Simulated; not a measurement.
# H4NF: structure and electronic properties, part 2 of 3

The task, for H4NF: find the equilibrium cell and compute bands, density of states and charges.

DFT PBEsol, scalar-relativistic, plane waves, PAW. The steps go on from the part before.

## 4. Full relaxation

Input file input.yaml:

```yaml
crystal:
  lattice:
    - [4.4071504982, 0.0, 0.0]
    - [-2.2035752491, 3.8167042897, 0.0]
    - [0.0, 0.0, 7.1416738502]
  atoms:
    - { symbol: H, position: [0.3333333333, 0.6666666667, 0.2260350144] }
    - { symbol: H, position: [0.6666666667, 0.3333333333, 0.7260350144] }
    - { symbol: H, position: [0.4638477754, 0.5361522246, 0.423411751] }
    - { symbol: H, position: [0.9276955507, 0.4638477754, 0.923411751] }
    - { symbol: H, position: [0.4638477754, 0.9276955507, 0.423411751] }
    - { symbol: H, position: [0.5361522246, 0.4638477754, 0.923411751] }
    - { symbol: H, position: [0.0723044493, 0.5361522246, 0.423411751] }
    - { symbol: H, position: [0.5361522246, 0.0723044493, 0.923411751] }
    - { symbol: "N", position: [0.3333333333, 0.6666666667, 0.3741775491] }
    - { symbol: "N", position: [0.6666666667, 0.3333333333, 0.8741775491] }
    - { symbol: F, position: [0.3333333333, 0.6666666667, -0.0019478166] }
    - { symbol: F, position: [0.6666666667, 0.3333333333, 0.4980521834] }
basis:
  ecutwfc: 420
kpoints:
  mp_grid: { grid: [6, 6, 4] }
hamiltonian:
  xc: pbesol
scf:
  occupations: { method: gaussian, width: 0.02 }
output:
  forces: true
  stress: true
  eigenvalues: true
relax:
  adjacent_minimum: "off"
  f_tol: 0.005
  max_steps: 80
  cell: { stress_tol: 0.05 }
```

Run with:

```
dft run input.yaml --threads 4 --pin off --max-ram 10240MiB --backend cpu --events-out ev --progress --plain --runs-dir out
```

The program printed:

```text
Warning: RAYON_NUM_THREADS=4 ignored (pool sized by the plan → 4); use --threads N
Engine: dft, x86_64-unknown-linux-gnu
Pseudopotentials: kind: paw
Pseudopotential: H, paw, valence charge 1, recommended cutoff 420 eV (normal), H.paw
Pseudopotential: N, paw, valence charge 5, recommended cutoff 420 eV (normal), N.paw
Pseudopotential: F, paw, valence charge 7, recommended cutoff 420 eV (normal), F.paw
Functional definition: PBEsol
  exchange = pbesol_x
  correlation = pbesol_c
Crystal: 12 atoms, lattice volume = 120.129 Å³
Basis set: ecut = 420 eV, 2345 PW (Γ), exchange–correlation on 60×60×96 points (8 copies of the dense FFT grid, shifted against one another)
Bands: 28, of which v1, the nominal top of the filled ones, is band 16 counted from 1 (15 counted from 0)
Symmetry: 12 space group operations
Space group: P63mc (ITA 186), of the structure as read, at distance tolerance 4.9e-5 Å
k-points: 21 of 144 (time reversal used)
Non-local potential: H, projectors of the file, l = 0: 2, l = 1: 1
Non-local potential: N, projectors of the file, l = 0: 2, l = 1: 2, l = 2: 1
Non-local potential: F, projectors of the file, l = 0: 2, l = 1: 2, l = 2: 1
PAW form: soft (Blöchl's): semilocal exchange-correlation on the pseudo side does not see the compensation charge
PAW frozen core: N, regenerated for the run's functional, and the local potential with it (the file was generated under x = pbe(κ = 0.804, μ = 0.2195149727645171), c = pbe(β = 0.06672455060314922))
PAW frozen core: F, regenerated for the run's functional, and the local potential with it (the file was generated under x = pbe(κ = 0.804, μ = 0.2195149727645171), c = pbe(β = 0.06672455060314922))
PAW one-centre angular grid: H, 110 points (default); XC on 64 Gauss nodes
PAW one-centre angular grid: N, 110 points (default); XC on 64 Gauss nodes
PAW one-centre angular grid: F, 110 points (default); XC on 64 Gauss nodes
Initial density: superposition of atomic densities (neutral atoms: chi_scale 0, normalization atom), corrected by the library's trained network
Initial wavefunctions: pseudopotential atomic-orbital guess
Functional: x = pbesol(κ = 0.804, μ = 0.12345679012345678), c = pbesol(β = 0.046)
SCF iter   1: F=—  HF=-2489.174971 eV  |F-HF|=—  |Δ(HF+E_count)|=         —  Δρ=7.31e-3  dr2=3.70e-2  ethr=1.77e-3  ⟨swp⟩=6.4  Hψ=3000  notcnv=0  defer=8
preconditioner: auto → Resta (q_TF=auto, 2.188 Å⁻¹)  ε∞=2.1  [insulator: Δε(μ)=6.024 eV  Ē_g=18.022 eV  σ=0.020 eV  W_gap=1.00  n_scr=22 (ndim 8)  ℏωp=19.2 eV  f_vac=0.353  D(μ)=0.00/eV (n_scr^D=0)  ε∞_Penn≈2.1]
SCF iter   2: F=—  HF=-2489.165616 eV  |F-HF|=—  |Δ(HF+E_count)|=   9.36e-3  Δρ=2.63e-3  dr2=4.61e-3  ethr=1.16e-4  ⟨swp⟩=2.0  Hψ=1222  notcnv=0  defer=122
SCF iter   3: F=—  HF=-2489.165035 eV  |F-HF|=—  |Δ(HF+E_count)|=   5.80e-4  Δρ=1.03e-3  dr2=5.65e-4  ethr=1.44e-5  ⟨swp⟩=2.7  Hψ=956  notcnv=0  defer=122
SCF iter   4: F=—  HF=-2489.165275 eV  |F-HF|=—  |Δ(HF+E_count)|=   2.40e-4  Δρ=2.71e-4  dr2=7.69e-5  ethr=1.77e-6  ⟨swp⟩=2.1  Hψ=828  notcnv=0  defer=122
SCF iter   5: F=—  HF=-2489.165325 eV  |F-HF|=—  |Δ(HF+E_count)|=   5.02e-5  Δρ=6.04e-5  dr2=3.03e-6  ethr=2.40e-7  ⟨swp⟩=2.1  Hψ=809  notcnv=0  defer=122
SCF iter   6: F=—  HF=-2489.165327 eV  |F-HF|=—  |Δ(HF+E_count)|=   1.30e-6  Δρ=3.08e-5  dr2=8.57e-7  ethr=9.46e-9  ⟨swp⟩=2.8  Hψ=1016  notcnv=0  defer=122
SCF iter   7: F=-2489.165326 eV  HF=-2489.165326 eV  |F-HF|=5.13e-8  |Δ(HF+E_count)|=   1.98e-7  Δρ=8.10e-6  dr2=5.83e-8  ethr=3.13e-10  ⟨swp⟩=8.2  Hψ=3043  notcnv=0
SCF 1 converged in 7 iterations: F = -2489.165326 eV  dr2 = 5.83e-8
relax step   1: F+E_penalty+E_count = -2489.16532637 eV  Δ(F+E_penalty+E_count) = +0.000e0 eV  max|allowed force component| = 1.581e-2 eV/Å  Δτ_max = 0.0000 Å  P = -0.097 GPa  Ω = 120.129 Å³  (7 SCF iters, dr2 threshold 1.00e-7 eV, accepted)
Crystal: 12 atoms, lattice volume = 119.919 Å³
Initial density: handed on by an earlier stage of this run
Initial wavefunctions: those handed on with the density
iter 1 solved again at ethr=2.85e-7 eV; its pass at ethr=3.10e-3 eV (dr2=9.11e-5 eV) is discarded
SCF iter   1: F=—  HF=-2489.166175 eV  |F-HF|=—  |Δ(HF+E_count)|=         —  Δρ=2.40e-4  dr2=1.09e-4  ethr=2.85e-7  ⟨swp⟩=2.8  Hψ=2493  notcnv=0
preconditioner: auto → Resta (q_TF=auto, 2.189 Å⁻¹)  ε∞=2.1  [insulator: Δε(μ)=6.182 eV  Ē_g=18.118 eV  σ=0.020 eV  W_gap=1.00  n_scr=22 (ndim 8)  ℏωp=19.2 eV  f_vac=0.350  D(μ)=0.00/eV (n_scr^D=0)  ε∞_Penn≈2.1]
SCF iter   2: F=—  HF=-2489.166144 eV  |F-HF|=—  |Δ(HF+E_count)|=   3.14e-5  Δρ=1.54e-4  dr2=1.62e-5  ethr=2.85e-7  ⟨swp⟩=2.0  Hψ=841  notcnv=0
SCF iter   3: F=—  HF=-2489.166195 eV  |F-HF|=—  |Δ(HF+E_count)|=   5.09e-5  Δρ=5.25e-5  dr2=4.03e-6  ethr=5.07e-8  ⟨swp⟩=2.5  Hψ=846  notcnv=0
SCF iter   4: F=—  HF=-2489.166194 eV  |F-HF|=—  |Δ(HF+E_count)|=   1.02e-6  Δρ=2.13e-5  dr2=4.61e-7  ethr=1.26e-8  ⟨swp⟩=2.4  Hψ=827  notcnv=0
SCF iter   5: F=—  HF=-2489.166194 eV  |F-HF|=—  |Δ(HF+E_count)|=   4.55e-8  Δρ=6.06e-6  dr2=3.13e-8  ethr=1.44e-9  ⟨swp⟩=2.2  Hψ=791  notcnv=0
SCF iter   6: F=-2489.166194 eV  HF=-2489.166194 eV  |F-HF|=2.93e-10  |Δ(HF+E_count)|=   2.56e-8  Δρ=9.39e-7  dr2=6.00e-10  ethr=7.68e-11  ⟨swp⟩=5.1  Hψ=2422  notcnv=0
SCF 2 converged in 6 iterations: F = -2489.166194 eV  dr2 = 6.00e-10
relax step   2: F+E_penalty+E_count = -2489.16619359 eV  Δ(F+E_penalty+E_count) = -8.672e-4 eV  max|allowed force component| = 9.246e-3 eV/Å  Δτ_max = 0.0007 Å  P = -0.022 GPa  Ω = 119.919 Å³  energy of the carried Pulay correction = +7.493e-4 eV  (6 SCF iters, dr2 threshold 2.46e-8 eV, accepted)
Crystal: 12 atoms, lattice volume = 119.778 Å³
iter 1 solved again at ethr=1.11e-7 eV; its pass at ethr=3.10e-3 eV (dr2=3.57e-5 eV) is discarded
SCF iter   1: F=—  HF=-2489.166708 eV  |F-HF|=—  |Δ(HF+E_count)|=         —  Δρ=1.58e-4  dr2=4.20e-5  ethr=1.11e-7  ⟨swp⟩=2.1  Hψ=2521  notcnv=0
preconditioner: auto → Resta (q_TF=auto, 2.190 Å⁻¹)  ε∞=2.1  [insulator: Δε(μ)=6.185 eV  Ē_g=18.124 eV  σ=0.020 eV  W_gap=1.00  n_scr=22 (ndim 8)  ℏωp=19.2 eV  f_vac=0.350  D(μ)=0.00/eV (n_scr^D=0)  ε∞_Penn≈2.1]
SCF iter   2: F=—  HF=-2489.166750 eV  |F-HF|=—  |Δ(HF+E_count)|=   4.18e-5  Δρ=1.07e-4  dr2=7.60e-6  ethr=1.11e-7  ⟨swp⟩=2.0  Hψ=836  notcnv=0
SCF iter   3: F=—  HF=-2489.166747 eV  |F-HF|=—  |Δ(HF+E_count)|=   2.89e-6  Δρ=3.88e-5  dr2=1.92e-6  ethr=2.37e-8  ⟨swp⟩=2.7  Hψ=881  notcnv=0
SCF iter   4: F=—  HF=-2489.166747 eV  |F-HF|=—  |Δ(HF+E_count)|=   3.29e-8  Δρ=1.29e-5  dr2=1.71e-7  ethr=6.00e-9  ⟨swp⟩=2.5  Hψ=839  notcnv=0
SCF iter   5: F=—  HF=-2489.166747 eV  |F-HF|=—  |Δ(HF+E_count)|=   7.18e-9  Δρ=4.02e-6  dr2=1.43e-8  ethr=5.34e-10  ⟨swp⟩=2.7  Hψ=886  notcnv=0
SCF iter   6: F=-2489.166747 eV  HF=-2489.166747 eV  |F-HF|=2.56e-10  |Δ(HF+E_count)|=   1.19e-8  Δρ=4.79e-7  dr2=2.29e-10  ethr=1.67e-11  ⟨swp⟩=5.1  Hψ=2437  notcnv=0
SCF 3 converged in 6 iterations: F = -2489.166747 eV  dr2 = 2.29e-10
relax step   3: F+E_penalty+E_count = -2489.16674714 eV  Δ(F+E_penalty+E_count) = -5.536e-4 eV  max|allowed force component| = 7.387e-3 eV/Å  Δτ_max = 0.0009 Å  P = +0.014 GPa  Ω = 119.778 Å³  energy of the carried Pulay correction = +1.253e-3 eV  (6 SCF iters, dr2 threshold 5.34e-9 eV, accepted)
Crystal: 12 atoms, lattice volume = 119.780 Å³
iter 1 solved again at ethr=4.50e-8 eV; its pass at ethr=3.10e-3 eV (dr2=1.44e-5 eV) is discarded
SCF iter   1: F=—  HF=-2489.166659 eV  |F-HF|=—  |Δ(HF+E_count)|=         —  Δρ=1.40e-4  dr2=1.46e-5  ethr=4.50e-8  ⟨swp⟩=2.0  Hψ=2158  notcnv=0
preconditioner: auto → Resta (q_TF=auto, 2.190 Å⁻¹)  ε∞=2.1  [insulator: Δε(μ)=6.186 eV  Ē_g=18.123 eV  σ=0.020 eV  W_gap=1.00  n_scr=22 (ndim 8)  ℏωp=19.2 eV  f_vac=0.351  D(μ)=0.00/eV (n_scr^D=0)  ε∞_Penn≈2.1]
SCF iter   2: F=—  HF=-2489.166706 eV  |F-HF|=—  |Δ(HF+E_count)|=   4.68e-5  Δρ=6.00e-5  dr2=2.33e-6  ethr=4.50e-8  ⟨swp⟩=2.5  Hψ=779  notcnv=0
SCF iter   3: F=—  HF=-2489.166707 eV  |F-HF|=—  |Δ(HF+E_count)|=   8.37e-7  Δρ=1.20e-5  dr2=1.22e-7  ethr=7.28e-9  ⟨swp⟩=2.3  Hψ=839  notcnv=0
SCF iter   4: F=—  HF=-2489.166707 eV  |F-HF|=—  |Δ(HF+E_count)|=   1.09e-8  Δρ=4.50e-6  dr2=1.96e-8  ethr=3.81e-10  ⟨swp⟩=2.0  Hψ=863  notcnv=0
SCF iter   5: F=—  HF=-2489.166707 eV  |F-HF|=—  |Δ(HF+E_count)|=   3.68e-9  Δρ=2.87e-6  dr2=6.38e-9  ethr=1.07e-11  ⟨swp⟩=5.4  Hψ=1852  notcnv=0
SCF iter   6: F=-2489.166707 eV  HF=-2489.166707 eV  |F-HF|=3.01e-10  |Δ(HF+E_count)|=  5.00e-10  Δρ=4.11e-7  dr2=2.36e-10  ethr=1.07e-11  ⟨swp⟩=4.0  Hψ=1580  notcnv=0
SCF 4 converged in 6 iterations: F = -2489.166707 eV  dr2 = 2.36e-10
relax step   4: F+E_penalty+E_count = -2489.16670681 eV  Δ(F+E_penalty+E_count) = +4.033e-5 eV  max|allowed force component| = 4.433e-2 eV/Å  Δτ_max = 0.0007 Å  P = +0.004 GPa  Ω = 119.780 Å³  energy of the carried Pulay correction = +1.245e-3 eV  (6 SCF iters, dr2 threshold 3.41e-9 eV, rejected (line search))
Crystal: 12 atoms, lattice volume = 119.785 Å³
iter 1 solved again at ethr=3.29e-8 eV; its pass at ethr=3.10e-3 eV (dr2=1.05e-5 eV) is discarded
SCF iter   1: F=—  HF=-2489.166680 eV  |F-HF|=—  |Δ(HF+E_count)|=         —  Δρ=1.14e-4  dr2=1.02e-5  ethr=3.29e-8  ⟨swp⟩=3.0  Hψ=2430  notcnv=0
preconditioner: auto → Resta (q_TF=auto, 2.190 Å⁻¹)  ε∞=2.1  [insulator: Δε(μ)=6.187 eV  Ē_g=18.124 eV  σ=0.020 eV  W_gap=1.00  n_scr=22 (ndim 8)  ℏωp=19.2 eV  f_vac=0.351  D(μ)=0.00/eV (n_scr^D=0)  ε∞_Penn≈2.1]
SCF iter   2: F=—  HF=-2489.166729 eV  |F-HF|=—  |Δ(HF+E_count)|=   4.93e-5  Δρ=4.81e-5  dr2=1.65e-6  ethr=3.20e-8  ⟨swp⟩=2.2  Hψ=750  notcnv=0
SCF iter   3: F=—  HF=-2489.166730 eV  |F-HF|=—  |Δ(HF+E_count)|=   8.60e-7  Δρ=8.62e-6  dr2=6.21e-8  ethr=5.16e-9  ⟨swp⟩=2.8  Hψ=884  notcnv=0
SCF iter   4: F=—  HF=-2489.166730 eV  |F-HF|=—  |Δ(HF+E_count)|=   1.09e-9  Δρ=4.94e-6  dr2=2.05e-8  ethr=1.94e-10  ⟨swp⟩=2.0  Hψ=924  notcnv=0
SCF iter   5: F=—  HF=-2489.166730 eV  |F-HF|=—  |Δ(HF+E_count)|=  4.91e-11  Δρ=1.50e-6  dr2=2.15e-9  ethr=6.39e-11  ⟨swp⟩=2.3  Hψ=864  notcnv=0
SCF iter   6: F=—  HF=-2489.166730 eV  |F-HF|=—  |Δ(HF+E_count)|=  7.17e-10  Δρ=3.49e-7  dr2=1.36e-10  ethr=6.70e-12  ⟨swp⟩=2.5  Hψ=928  notcnv=0
SCF iter   7: F=-2489.166730 eV  HF=-2489.166730 eV  |F-HF|=4.55e-13  |Δ(HF+E_count)|=  1.06e-10  Δρ=1.20e-7  dr2=1.32e-11  ethr=1.00e-12  ⟨swp⟩=4.0  Hψ=1593  notcnv=0
SCF 5 converged in 7 iterations: F = -2489.166730 eV  dr2 = 1.32e-11
relax step   5: F+E_penalty+E_count = -2489.16673005 eV  Δ(F+E_penalty+E_count) = +1.709e-5 eV  max|allowed force component| = 2.978e-3 eV/Å  Δτ_max = 0.0003 Å  P = +0.006 GPa  Ω = 119.785 Å³  energy of the carried Pulay correction = +1.229e-3 eV  (7 SCF iters, accepted)
Initial wavefunctions: pseudopotential atomic-orbital guess (no wavefunctions were taken with the density)
iter 1 solved again at ethr=6.62e-8 eV; its pass at ethr=3.10e-3 eV (dr2=2.12e-5 eV) is discarded
SCF iter   1: F=—  HF=-2489.165587 eV  |F-HF|=—  |Δ(HF+E_count)|=         —  Δρ=2.18e-5  dr2=7.95e-8  ethr=6.62e-8  ⟨swp⟩=3.1  Hψ=4658  notcnv=0
SCF iter   2: F=—  HF=-2489.165643 eV  |F-HF|=—  |Δ(HF+E_count)|=   5.61e-5  Δρ=1.01e-5  dr2=1.97e-8  ethr=2.48e-10  ⟨swp⟩=2.3  Hψ=947  notcnv=0
SCF iter   3: F=—  HF=-2489.165643 eV  |F-HF|=—  |Δ(HF+E_count)|=   3.24e-8  Δρ=3.85e-6  dr2=2.18e-9  ethr=6.16e-11  ⟨swp⟩=2.2  Hψ=846  notcnv=0
SCF iter   4: F=—  HF=-2489.165643 eV  |F-HF|=—  |Δ(HF+E_count)|=   5.47e-9  Δρ=6.52e-7  dr2=3.28e-10  ethr=6.81e-12  ⟨swp⟩=2.0  Hψ=924  notcnv=0
SCF iter   5: F=-2489.165643 eV  HF=-2489.165643 eV  |F-HF|=8.19e-12  |Δ(HF+E_count)|=  7.32e-11  Δρ=1.61e-7  dr2=1.07e-11  ethr=1.00e-12  ⟨swp⟩=4.6  Hψ=1717  notcnv=0
SCF 6 converged in 5 iterations: F = -2489.165643 eV  dr2 = 1.07e-11
relax step   6: F+E_penalty+E_count = -2489.16564292 eV  Δ(F+E_penalty+E_count) = +1.087e-3 eV  max|allowed force component| = 2.871e-3 eV/Å  Δτ_max = 0.0000 Å  P = -0.008 GPa  Ω = 119.785 Å³  stress off target by 1.50e-2 GPa  SCF on the basis re-selected at this cell (its energy is not comparable with the rows above)  (5 SCF iters)
basis re-selected at this cell: Δ(F+E_penalty+E_count) = +1.087e-3 eV, ΔP = -0.015 GPa vs the last step (what re-selecting the basis moved, of the pressure what is left beyond the Pulay correction that the steps carried, after the strain that the cell walked since its last selection, with what the two solves' SCF thresholds leave and, on support functions, any second-order correction that the steps lacked; it is no measure of the basis error at this ecutwfc). This SCF's stress stands 1.50e-2 GPa from its target on what of the cell is left free (relax.cell.stress_tol is 5.00e-2 GPa) and its largest allowed force component is 2.87e-3 eV/Å (relax.f_tol is 5.00e-3 eV/Å): within both
SCF converged after 5 iterations
Free energy (F): -2489.165643 eV
Harris-Foulkes:  -2489.165643 eV  (|F-HF|=8.19e-12)
Internal energy: -2489.165643 eV  (E = F + TS)
E sigma→0 (E₀):  -2489.165643 eV
Fermi energy:    -0.204473 eV
--- Per-component energies (eV) ---
  E_band       = -303.650975
  E_kinetic    = 785.186311
  E_local      = -2671.816204  (includes V_loc(G=0)·N_el)
  E_nonlocal   = 252.321925
  E_hartree    = 975.962261
  E_xc         = -345.385672
  E_vxc        = -444.451318  (∫ρ·V_xc dr)
  E_paw        = -637.894874  (= ΣΔE_a)
  E_vpaw       = -176.811349  (= ΣTr[D̂ρ^β])
  E_aug_tail   = -0.004935  (compensation charges beyond the density's cutoff)
  E_ewald      = -847.675539
  E_core_change = 0.141083  (= ΣΔE_core)
  E_smearing   = -0.000000  (= −TS)
  E_closure    = 0.000000  (closes the sum)
  Σ components = -2489.165643   (vs F -2489.165643, Δ=0.00e0)
--- Forces (eV/Å), atoms counted from 1 ---
  atom   1  H      0.00000000    -0.00000000     0.00286954
  atom   2  H      0.00000000     0.00000000     0.00286954
  atom   3  H      0.00112431    -0.00064912    -0.00014125
  atom   4  H      0.00112431     0.00064912    -0.00014125
  atom   5  H      0.00000000     0.00129825    -0.00014125
  atom   6  H     -0.00112431     0.00064912    -0.00014125
  atom   7  H     -0.00112431    -0.00064912    -0.00014125
  atom   8  H     -0.00000000    -0.00129825    -0.00014125
  atom   9  N     -0.00000000    -0.00000000     0.00019174
  atom  10  N      0.00000000     0.00000000     0.00019174
  atom  11  F     -0.00000000    -0.00000000    -0.00264505
  atom  12  F      0.00000000     0.00000000    -0.00264505
  max |Σ_I F_I| component: 1.50e-5 eV/Å
--- Stress (GPa, compression-positive) ---
       -0.014975       0.000000       0.000000
        0.000000      -0.014975      -0.000000
        0.000000      -0.000000       0.005164
  P = ⅓ Tr σ = -0.0083 GPa (-0.083 kbar)
--- Band table (eV; the first three rows and the last of 21) ---
  k-point 0: bands = ["-22.6219", "-22.5258", "-18.1468", "-17.9651", "-8.1233", "-8.1233", "-7.9729", "-7.9729", "-7.9674", "-7.9484", "-3.8782", "-3.8023", "-3.8023", "-3.7818", "-3.5857", "-3.5857", "2.8884", "5.5856", "6.2700", "9.3487", "9.4084", "9.4084", "9.6836", "9.6836", "10.3350", "10.5363", "10.5363", "12.2590"]
  k-point 1: bands = ["-22.6081", "-22.5402", "-18.1204", "-17.9919", "-8.1023", "-8.1023", "-7.9959", "-7.9959", "-7.9547", "-7.9416", "-3.8946", "-3.8284", "-3.7701", "-3.7701", "-3.6170", "-3.6170", "3.1700", "4.8381", "7.0802", "9.1155", "9.4389", "9.4389", "9.6325", "9.6325", "10.6331", "10.7681", "10.7681", "11.8058"]
  k-point 2: bands = ["-22.5745", "-22.5745", "-18.0562", "-18.0562", "-8.0499", "-8.0499", "-8.0499", "-8.0499", "-7.9381", "-7.9381", "-3.8920", "-3.8920", "-3.6930", "-3.6930", "-3.6930", "-3.6930", "3.8983", "3.8983", "8.2330", "8.2330", "9.5261", "9.5261", "9.5261", "9.5261", "11.2232", "11.2232", "11.3899", "11.3899"]
  k-point 20: bands = ["-22.5027", "-22.5027", "-18.1938", "-18.1938", "-8.3251", "-8.3251", "-8.1617", "-8.1617", "-7.6588", "-7.6588", "-4.1608", "-4.1608", "-3.4860", "-3.4860", "-3.4163", "-3.4163", "5.9480", "5.9480", "6.9679", "6.9679", "7.7145", "7.7145", "9.7608", "9.7608", "9.8128", "9.8128", "10.9659", "10.9659"]
--- Relaxed structure (5 steps of the walk, 4 accepted, 1 SCFs on fresh bases) ---
  F+E_penalty+E_count = -2489.16564292 eV   max|allowed force component| = 2.871e-3 eV/Å   (the final SCF, on the basis selected at the relaxed cell)
  cell:  # Å, volume = 119.7846 Å³
    - [4.40101640891502, 0.0, -7.167565266290634e-36]
    - [-2.20050820445751, 3.811392012592571, 2.530931024676264e-35]
    - [8.130398409843887e-35, -5.2266846920425e-35, 7.1410884684945515]
  atoms:
    - { symbol: H, position: [0.3333333333333333, 0.6666666666666666, 0.2261689377978736] }
    - { symbol: H, position: [0.6666666666666666, 0.3333333333333333, 0.7261689377978735] }
    - { symbol: H, position: [0.46407354130085937, 0.5359264586991407, 0.42340060154821774] }
    - { symbol: H, position: [0.9281470826017189, 0.4640735413008593, 0.9234006015482177] }
    - { symbol: H, position: [0.4640735413008593, 0.9281470826017186, 0.42340060154821774] }
    - { symbol: H, position: [0.5359264586991408, 0.4640735413008593, 0.9234006015482177] }
    - { symbol: H, position: [0.07185291739828134, 0.5359264586991407, 0.42340060154821774] }
    - { symbol: H, position: [0.5359264586991407, 0.07185291739828135, 0.9234006015482177] }
    - { symbol: N, position: [0.3333333333333333, 0.6666666666666666, 0.3742067417513493] }
    - { symbol: N, position: [0.6666666666666666, 0.3333333333333333, 0.8742067417513493] }
    - { symbol: F, position: [0.3333333333333333, 0.6666666666666666, -0.002077484293875887] }
    - { symbol: F, position: [0.6666666666666666, 0.3333333333333333, 0.4979225157061241] }
```

Wall time 23 s (4 threads of Intel Xeon at 2.50GHz (Skylake/Cascade Lake), shared host); peak memory 0.44 GiB.

Step by step:

```
step  energy from step 1 (eV/cell)  largest force component (eV/Å)  pressure (GPa)  volume (Å³)
   1                        0.0000                          0.0158           -0.10       120.13
   2                       -0.0009                          0.0092           -0.02       119.92
   3                       -0.0014                          0.0074            0.01       119.78
   4                       -0.0014                          0.0443            0.00       119.78
   5                       -0.0014                          0.0030            0.01       119.78
   6                       -0.0003                          0.0029           -0.01       119.78
```

Step 1 is the start. Step 6 repeats the geometry before it on a plane-wave basis chosen anew for that cell, so its energy need not be comparable with the rows above. Step 4 was tried and not accepted.

|  | before | after | change |
| --- | --- | --- | --- |
| a (Å) | 4.407 | 4.401 | -0.1 % |
| b (Å) | 4.407 | 4.401 | -0.1 % |
| c (Å) | 7.142 | 7.141 | 0.0 % |
| volume (Å³/atom) | 10.01 | 9.98 | -0.3 % |
| shortest distance (Å) | 1.056 | 1.057 | 0.0 % |
| space group (0.01 Å) | P6_3mc | P6_3mc | same |

The run keeps the 12 symmetry operations of the start, so it could not have lowered the symmetry.

(Part 2 of 3 ends here.)
